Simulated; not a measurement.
# AlB2Sb3: one candidate of a structure search, part 3 of 4

Where does this trial cell of AlB2Sb3 go when cell and atoms are let free?

DFT PBE, scalar-relativistic, plane waves, PAW.

## Step 4: Relaxation on the finer mesh

The end of the coarse run is made exact in the group found at a tolerance of 0.06 Å and reduced to its primitive cell.

File input.yaml:

```yaml
crystal:
  lattice:
    - [-1.9612445261, 1.9612445261, 8.556133299]
    - [1.9612445261, -1.9612445261, 8.556133299]
    - [1.9612445261, 1.9612445261, -8.556133299]
  atoms:
    - { symbol: Al, position: [0.0, 0.0, 0.0] }
    - { symbol: B, position: [0.675813426, 0.675813426, 0.0] }
    - { symbol: B, position: [0.324186574, 0.324186574, 0.0] }
    - { symbol: Sb, position: [0.1009854781, 0.6009854781, 0.5] }
    - { symbol: Sb, position: [0.3990145219, 0.8990145219, 0.5] }
    - { symbol: Sb, position: [0.75, 0.25, 0.5] }
basis:
  ecutwfc: 420
kpoints:
  mp_grid: { grid: [12, 12, 12] }
hamiltonian:
  xc: pbe
scf:
  occupations: { method: gaussian, width: 0.01 }
output:
  forces: true
  stress: true
  eigenvalues: true
relax:
  adjacent_minimum: "off"
  f_tol: 0.01
  max_steps: 80
  cell: { stress_tol: 0.05 }
```

Run with:

```console
> dft run input.yaml --threads 1 --pin off --max-ram 2560MiB --backend cpu --events-out ev --progress --plain --runs-dir out
```

What it wrote:

```text
Warning: RAYON_NUM_THREADS=1 ignored (pool sized by the plan → 1); use --threads N
basis.fft_grid_basis auto: the FFT boxes are laid along the combinations [[1, 0, 1], [0, 1, 1], [0, 0, 1]] of the cell's own vectors, 3.922, 3.922 and 8.994 Å long. The dense box has 27×27×64 points. Along the cell's own vectors, as sized, it would have 64×64×64, 5.62 times as many. Of the 8 symmetry operations that the crystal satisfies within crystal.symmetry.tolerance (time reversal apart; of a slab, those that keep its plane) the dense box along the cell's own vectors carries 8, and the one as laid loses 6 of those. basis.fft_grid_basis: typed keeps the cell's own vectors: state it where this run's energies or levels are differenced outside the engine with another run's, or held beside a run that keeps those vectors.
Engine: dft, x86_64-unknown-linux-gnu
Pseudopotentials: kind: paw
Pseudopotential: Al, paw, valence charge 3, recommended cutoff 420 eV (normal), Al.paw
Pseudopotential: B, paw, valence charge 3, recommended cutoff 420 eV (normal), B.paw
Pseudopotential: Sb, paw, valence charge 15, recommended cutoff 420 eV (normal), Sb.paw
Functional definition: PBE
  parameter kappa = 0.804
  parameter beta = 0.06672455060314922
  exchange = pbe_x(kappa = kappa, mu = beta*pi^2/3)
  correlation = pbe_c(beta = beta)
Crystal: 6 atoms, lattice volume = 131.644 Å³
Basis set: ecut = 420 eV, 2553 PW (Γ), FFT grids on a1+a3, a2+a3, a3, exchange–correlation on 54×54×128 points (8 copies of the dense FFT grid, shifted against one another)
Bands: 33, of which v1, the nominal top of the filled ones, is band 27 counted from 1 (26 counted from 0)
Symmetry: 8 space group operations
Space group: I-4m2 (ITA 119), of the structure as read, at distance tolerance 5.1e-5 Å
k-points: 163 of 1728 (time reversal used)
Non-local potential: Al, projectors of the file, l = 0: 2, l = 1: 2, l = 2: 1
Non-local potential: B, projectors of the file, l = 0: 2, l = 1: 2, l = 2: 1
Non-local potential: Sb, projectors of the file, l = 0: 2, l = 1: 2, l = 2: 2, l = 3: 2
PAW form: soft (Blöchl's): semilocal exchange-correlation on the pseudo side does not see the compensation charge
PAW one-centre angular grid: Al, 110 points (default); XC on 64 Gauss nodes
PAW one-centre angular grid: B, 110 points (default); XC on 64 Gauss nodes
PAW one-centre angular grid: Sb, 590 points (default); XC on 64 Gauss nodes
Initial density: superposition of atomic densities (neutral atoms: chi_scale 0, normalization atom), corrected by the library's trained network
Initial wavefunctions: pseudopotential atomic-orbital guess
Functional: x = pbe(κ = 0.804, μ = 0.2195149727645171), c = pbe(β = 0.06672455060314922)
SCF iter   1: F=—  HF=-20300.804685 eV  |F-HF|=—  |Δ(HF+E_count)|=         —  Δρ=3.21e-3  dr2=3.30e-2  ethr=1.77e-3  ⟨swp⟩=7.4  Hψ=24672  notcnv=0
preconditioner: auto → Resta (q_TF=auto, 2.352 Å⁻¹)  ε∞=4.9  [insulator: Δε(μ)=0.307 eV  Ē_g=8.048 eV  σ=0.010 eV  W_gap=1.00  n_scr=26 (ndim 8)  ℏωp=15.9 eV  f_vac=0.006  D(μ)=0.00/eV (n_scr^D=0)  ε∞_Penn≈4.9]
SCF iter   2: F=—  HF=-20300.797266 eV  |F-HF|=—  |Δ(HF+E_count)|=   7.42e-3  Δρ=1.22e-3  dr2=3.10e-3  ethr=6.11e-5  ⟨swp⟩=3.9  Hψ=12066  notcnv=0  defer=295
SCF iter   3: F=—  HF=-20300.796800 eV  |F-HF|=—  |Δ(HF+E_count)|=   4.67e-4  Δρ=5.08e-4  dr2=5.08e-4  ethr=5.74e-6  ⟨swp⟩=2.3  Hψ=7299  notcnv=0  defer=295
SCF iter   4: F=—  HF=-20300.796857 eV  |F-HF|=—  |Δ(HF+E_count)|=   5.76e-5  Δρ=1.49e-4  dr2=4.40e-5  ethr=9.41e-7  ⟨swp⟩=2.0  Hψ=7256  notcnv=0  defer=295
SCF iter   5: F=—  HF=-20300.796934 eV  |F-HF|=—  |Δ(HF+E_count)|=   7.60e-5  Δρ=5.02e-5  dr2=6.38e-6  ethr=8.14e-8  ⟨swp⟩=2.0  Hψ=7016  notcnv=0  defer=295
SCF iter   6: F=—  HF=-20300.796940 eV  |F-HF|=—  |Δ(HF+E_count)|=   6.73e-6  Δρ=1.20e-5  dr2=2.41e-7  ethr=1.18e-8  ⟨swp⟩=2.0  Hψ=7041  notcnv=0  defer=295
SCF iter   7: F=-20300.796940 eV  HF=-20300.796940 eV  |F-HF|=1.24e-8  |Δ(HF+E_count)|=   2.12e-7  Δρ=3.87e-6  dr2=2.09e-8  ethr=1.85e-10  ⟨swp⟩=10.5  Hψ=24560  notcnv=0
SCF 1 converged in 7 iterations: F = -20300.796940 eV  dr2 = 2.09e-8
relax step   1: F+E_penalty+E_count = -20300.79694046 eV  Δ(F+E_penalty+E_count) = +0.000e0 eV  max|allowed force component| = 1.157e-2 eV/Å  Δτ_max = 0.0000 Å  P = -0.001 GPa  Ω = 131.644 Å³  (7 SCF iters, dr2 threshold 1.00e-7 eV, accepted)
Crystal: 6 atoms, lattice volume = 131.623 Å³
Basis set: ecut = 420 eV, 2561 PW (Γ), FFT grids on a1+a3, a2+a3, a3, exchange–correlation on 54×54×128 points (8 copies of the dense FFT grid, shifted against one another)
Initial density: handed on by an earlier stage of this run
Initial wavefunctions: those handed on with the density
iter 1 solved again at ethr=2.18e-7 eV; its pass at ethr=3.10e-3 eV (dr2=1.18e-4 eV) is discarded
SCF iter   1: F=—  HF=-20300.796763 eV  |F-HF|=—  |Δ(HF+E_count)|=         —  Δρ=3.01e-4  dr2=8.96e-5  ethr=2.18e-7  ⟨swp⟩=3.1  Hψ=31362  notcnv=0
preconditioner: auto → Resta (q_TF=auto, 2.352 Å⁻¹)  ε∞=4.9  [insulator: Δε(μ)=0.264 eV  Ē_g=8.050 eV  σ=0.010 eV  W_gap=1.00  n_scr=26 (ndim 8)  ℏωp=15.9 eV  f_vac=0.004  D(μ)=0.00/eV (n_scr^D=0)  ε∞_Penn≈4.9]
SCF iter   2: F=—  HF=-20300.796805 eV  |F-HF|=—  |Δ(HF+E_count)|=   4.17e-5  Δρ=1.70e-4  dr2=3.05e-5  ethr=1.66e-7  ⟨swp⟩=1.0  Hψ=5380  notcnv=0
SCF iter   3: F=—  HF=-20300.796810 eV  |F-HF|=—  |Δ(HF+E_count)|=   5.19e-6  Δρ=2.77e-5  dr2=1.39e-6  ethr=5.65e-8  ⟨swp⟩=2.0  Hψ=6986  notcnv=0
SCF iter   4: F=—  HF=-20300.796810 eV  |F-HF|=—  |Δ(HF+E_count)|=   8.01e-8  Δρ=8.74e-6  dr2=9.70e-8  ethr=2.58e-9  ⟨swp⟩=2.0  Hψ=8963  notcnv=0
SCF iter   5: F=-20300.796810 eV  HF=-20300.796810 eV  |F-HF|=3.72e-9  |Δ(HF+E_count)|=   8.77e-8  Δρ=2.26e-6  dr2=7.87e-9  ethr=1.44e-10  ⟨swp⟩=4.4  Hψ=17503  notcnv=0
SCF 2 converged in 5 iterations: F = -20300.796810 eV  dr2 = 7.87e-9
relax step   2: F+E_penalty+E_count = -20300.79681046 eV  Δ(F+E_penalty+E_count) = +1.300e-4 eV  max|allowed force component| = 3.745e-2 eV/Å  Δτ_max = 0.0038 Å  P = +0.001 GPa  Ω = 131.623 Å³  energy of the carried Pulay correction = +8.327e-6 eV  (5 SCF iters, dr2 threshold 7.78e-8 eV, rejected (line search))
Crystal: 6 atoms, lattice volume = 131.631 Å³
iter 1 solved again at ethr=9.04e-8 eV; its pass at ethr=3.10e-3 eV (dr2=4.88e-5 eV) is discarded
SCF iter   1: F=—  HF=-20300.797134 eV  |F-HF|=—  |Δ(HF+E_count)|=         —  Δρ=2.00e-4  dr2=3.96e-5  ethr=9.04e-8  ⟨swp⟩=3.1  Hψ=30483  notcnv=0
preconditioner: auto → Resta (q_TF=auto, 2.352 Å⁻¹)  ε∞=4.9  [insulator: Δε(μ)=0.253 eV  Ē_g=8.051 eV  σ=0.010 eV  W_gap=1.00  n_scr=26 (ndim 8)  ℏωp=15.9 eV  f_vac=0.004  D(μ)=0.00/eV (n_scr^D=0)  ε∞_Penn≈4.9]
SCF iter   2: F=—  HF=-20300.797174 eV  |F-HF|=—  |Δ(HF+E_count)|=   4.03e-5  Δρ=1.06e-4  dr2=1.13e-5  ethr=7.34e-8  ⟨swp⟩=1.1  Hψ=5430  notcnv=0
SCF iter   3: F=—  HF=-20300.797173 eV  |F-HF|=—  |Δ(HF+E_count)|=   1.17e-6  Δρ=2.57e-5  dr2=1.04e-6  ethr=2.10e-8  ⟨swp⟩=2.0  Hψ=6784  notcnv=0
SCF iter   4: F=—  HF=-20300.797175 eV  |F-HF|=—  |Δ(HF+E_count)|=   1.76e-6  Δρ=5.43e-6  dr2=3.91e-8  ethr=1.93e-9  ⟨swp⟩=2.6  Hψ=8061  notcnv=0
SCF iter   5: F=—  HF=-20300.797175 eV  |F-HF|=—  |Δ(HF+E_count)|=   3.01e-8  Δρ=1.17e-6  dr2=2.46e-9  ethr=7.25e-11  ⟨swp⟩=2.0  Hψ=7333  notcnv=0
SCF iter   6: F=—  HF=-20300.797175 eV  |F-HF|=—  |Δ(HF+E_count)|=   1.70e-9  Δρ=4.34e-7  dr2=3.53e-10  ethr=4.55e-12  ⟨swp⟩=2.0  Hψ=8965  notcnv=0
SCF iter   7: F=-20300.797175 eV  HF=-20300.797175 eV  |F-HF|=2.91e-11  |Δ(HF+E_count)|=  2.04e-10  Δρ=1.16e-7  dr2=2.38e-11  ethr=1.00e-12  ⟨swp⟩=5.0  Hψ=18660  notcnv=0
SCF 3 converged in 7 iterations: F = -20300.797175 eV  dr2 = 2.38e-11
relax step   3: F+E_penalty+E_count = -20300.79717513 eV  Δ(F+E_penalty+E_count) = -2.347e-4 eV  max|allowed force component| = 9.872e-4 eV/Å  Δτ_max = 0.0008 Å  P = -0.001 GPa  Ω = 131.631 Å³  energy of the carried Pulay correction = +5.124e-6 eV  (7 SCF iters, accepted)
Initial wavefunctions: pseudopotential atomic-orbital guess (no wavefunctions were taken with the density)
iter 1 solved again at ethr=6.68e-7 eV; its pass at ethr=3.10e-3 eV (dr2=3.61e-4 eV) is discarded
SCF iter   1: F=—  HF=-20300.797128 eV  |F-HF|=—  |Δ(HF+E_count)|=         —  Δρ=4.63e-6  dr2=2.75e-8  ethr=6.68e-7  ⟨swp⟩=3.0  Hψ=37762  notcnv=0
eigensolver tolerance schedule: the retry pair's looser diagonalisation over-reported the residual by 13115.83 of it (diagonalisation noise at an unbounded share of the residual, at the tolerance the schedule requests for it); recorded, not acted on — ethr = c·dr2/N_el stays at c = 1.0e-1
SCF iter   2: F=—  HF=-20300.797173 eV  |F-HF|=—  |Δ(HF+E_count)|=   4.42e-5  Δρ=2.59e-6  dr2=9.91e-9  ethr=5.09e-11  ⟨swp⟩=3.8  Hψ=12464  notcnv=0
SCF iter   3: F=—  HF=-20300.797173 eV  |F-HF|=—  |Δ(HF+E_count)|=  5.82e-10  Δρ=1.75e-6  dr2=3.40e-9  ethr=1.84e-11  ⟨swp⟩=1.3  Hψ=5749  notcnv=0
SCF iter   4: F=—  HF=-20300.797173 eV  |F-HF|=—  |Δ(HF+E_count)|=   1.48e-9  Δρ=5.41e-7  dr2=3.88e-10  ethr=6.29e-12  ⟨swp⟩=2.0  Hψ=6877  notcnv=0
SCF iter   5: F=-20300.797173 eV  HF=-20300.797173 eV  |F-HF|=0.00e0  |Δ(HF+E_count)|=  1.06e-10  Δρ=5.72e-8  dr2=3.35e-12  ethr=1.00e-12  ⟨swp⟩=3.8  Hψ=20128  notcnv=0
SCF 4 converged in 5 iterations: F = -20300.797173 eV  dr2 = 3.35e-12
relax step   4: F+E_penalty+E_count = -20300.79717265 eV  Δ(F+E_penalty+E_count) = +2.475e-6 eV  max|allowed force component| = 9.872e-4 eV/Å  Δτ_max = 0.0000 Å  P = -0.001 GPa  Ω = 131.631 Å³  stress off target by 1.29e-3 GPa  SCF on the basis re-selected at this cell (its energy is not comparable with the rows above)  (5 SCF iters)
basis re-selected at this cell: Δ(F+E_penalty+E_count) = +2.475e-6 eV, ΔP = -0.000 GPa vs the last step (what re-selecting the basis moved, of the pressure what is left beyond the Pulay correction that the steps carried, after the strain that the cell walked since its last selection, with what the two solves' SCF thresholds leave and, on support functions, any second-order correction that the steps lacked; it is no measure of the basis error at this ecutwfc). This SCF's stress stands 1.29e-3 GPa from its target on what of the cell is left free (relax.cell.stress_tol is 5.00e-2 GPa) and its largest allowed force component is 9.87e-4 eV/Å (relax.f_tol is 1.00e-2 eV/Å): within both
SCF converged after 5 iterations
Free energy (F): -20300.797173 eV
Harris-Foulkes:  -20300.797173 eV  (|F-HF|=0.00e0)
Internal energy: -20300.797173 eV  (E = F + TS)
E sigma→0 (E₀):  -20300.797173 eV
Fermi energy:    9.106441 eV
--- Per-component energies (eV) ---
  E_band       = -530.722676
  E_kinetic    = 734.232688
  E_local      = -5410.362150  (includes V_loc(G=0)·N_el)
  E_nonlocal   = 1127.162704
  E_hartree    = 2456.751865
  E_xc         = -515.736682
  E_vxc        = -389.658235  (∫ρ·V_xc dr)
  E_paw        = -14358.104534  (= ΣΔE_a)
  E_vpaw       = -1505.601482  (= ΣTr[D̂ρ^β])
  E_aug_tail   = -0.000011  (compensation charges beyond the density's cutoff)
  E_ewald      = -4334.741051
  E_smearing   = -0.000000  (= −TS)
  E_closure    = 0.000000  (closes the sum)
  Σ components = -20300.797173   (vs F -20300.797173, Δ=0.00e0)
--- Forces (eV/Å), atoms counted from 1 ---
  atom   1  Al     0.00000000     0.00000000     0.00000000
  atom   2  B      0.00000000    -0.00000000    -0.00098720
  atom   3  B      0.00000000    -0.00000000     0.00098720
  atom   4  Sb    -0.00000000    -0.00000000    -0.00028383
  atom   5  Sb    -0.00000000    -0.00000000     0.00028383
  atom   6  Sb    -0.00000000     0.00000000     0.00000000
  max |Σ_I F_I| component: 6.25e-17 eV/Å
--- Stress (GPa, compression-positive) ---
       -0.001292       0.000000      -0.000000
        0.000000      -0.001292       0.000000
       -0.000000       0.000000       0.000274
  P = ⅓ Tr σ = -0.0008 GPa (-0.008 kbar)
--- Band table (eV; the first three rows and the last of 163) ---
  k-point 0: bands = ["-20.5640", "-20.5640", "-20.5593", "-20.5567", "-20.5196", "-20.2148", "-20.2139", "-20.2128", "-20.2128", "-20.1934", "-20.1934", "-20.1791", "-20.1787", "-20.1659", "-20.1654", "-4.0097", "-2.3964", "-1.6341", "3.0928", "3.5655", "5.3717", "5.3717", "6.4711", "6.4711", "8.4142", "8.9798", "8.9798", "9.2328", "9.3963", "10.1257", "10.5354", "11.3021", "11.3021"]
  k-point 1: bands = ["-20.5643", "-20.5643", "-20.5587", "-20.5548", "-20.5201", "-20.2141", "-20.2135", "-20.2125", "-20.2122", "-20.1939", "-20.1936", "-20.1782", "-20.1777", "-20.1664", "-20.1659", "-3.8930", "-2.3021", "-1.5601", "2.9549", "3.3778", "5.1780", "5.3094", "6.1636", "6.2113", "8.0809", "8.1386", "8.5045", "9.8477", "9.9331", "10.6496", "10.9539", "10.9825", "11.6949"]
  k-point 2: bands = ["-20.5652", "-20.5650", "-20.5570", "-20.5499", "-20.5216", "-20.2144", "-20.2139", "-20.2095", "-20.2090", "-20.1950", "-20.1941", "-20.1755", "-20.1751", "-20.1677", "-20.1673", "-3.5460", "-2.0298", "-1.3589", "2.5626", "2.9650", "4.7171", "4.8463", "5.9443", "5.9466", "6.8717", "7.3192", "7.7153", "10.3421", "10.9469", "11.1883", "11.6101", "12.0211", "12.1394"]
  k-point 162: bands = ["-20.5640", "-20.5640", "-20.5593", "-20.5567", "-20.5196", "-20.2148", "-20.2140", "-20.2129", "-20.2129", "-20.1934", "-20.1934", "-20.1789", "-20.1788", "-20.1660", "-20.1653", "-3.8677", "-3.0026", "-0.7087", "1.4639", "5.2740", "5.2740", "5.9870", "6.4195", "6.8369", "6.8369", "8.3357", "8.3357", "9.3714", "9.5137", "10.2228", "10.4681", "11.9426", "12.4047"]
--- Relaxed structure (3 steps of the walk, 2 accepted, 1 SCFs on fresh bases) ---
  F+E_penalty+E_count = -20300.79717265 eV   max|allowed force component| = 9.872e-4 eV/Å   (the final SCF, on the basis selected at the relaxed cell)
  cell:  # Å, volume = 131.6313 Å³
    - [-1.9592132807301597, 1.9592132807301597, 8.57305922039381]
    - [1.9592132807301597, -1.9592132807301597, 8.57305922039381]
    - [1.9592132807301597, 1.9592132807301597, -8.57305922039381]
  atoms:
    - { symbol: Al, position: [1.0559697690897167e-21, 1.0559697690897475e-21, 8.05541780476893e-36] }
    - { symbol: B, position: [0.6757968431571535, 0.6757968431571535, -3.445172362748834e-34] }
    - { symbol: B, position: [0.32420315684284634, 0.32420315684284634, -1.2656832637075894e-34] }
    - { symbol: Sb, position: [0.1009399383440384, 0.6009399383440386, 0.5000000000000001] }
    - { symbol: Sb, position: [0.3990600616559614, 0.8990600616559614, 0.5] }
    - { symbol: Sb, position: [0.7500000000000001, 0.24999999999999994, 0.5000000000000001] }
```

Run time: 9.1 min. Hardware: 1 thread of Intel Xeon at 2.50GHz (Skylake/Cascade Lake), shared host; peak memory 0.79 GiB.

Relaxation path:

```
step  energy from step 1 (eV/cell)  largest force component (eV/Å)  pressure (GPa)  volume (Å³)
   1                        0.0000                          0.0116            0.00       131.64
   2                        0.0001                          0.0374            0.00       131.62
   3                       -0.0002                          0.0010            0.00       131.63
   4                       -0.0002                          0.0010            0.00       131.63
```

Step 1 is the start. Step 4 repeats the geometry before it on a plane-wave basis chosen anew for that cell, so its energy need not be comparable with the rows above. Step 2 was tried and not accepted.

Lengths and angles in the start's conventional setting:

|  | before | after | change |
| --- | --- | --- | --- |
| a (Å) | 3.922 | 3.918 | -0.1 % |
| b (Å) | 3.922 | 3.918 | -0.1 % |
| c (Å) | 17.112 | 17.146 | +0.2 % |
| volume (Å³/atom) | 21.94 | 21.94 | 0.0 % |
| shortest distance (Å) | 2.336 | 2.336 | 0.0 % |
| space group (0.01 Å) | I-4m2 | I-4m2 | same |

The run keeps the 8 symmetry operations of the start, so it could not have lowered the symmetry.

(Continued in part 4 of 4.)
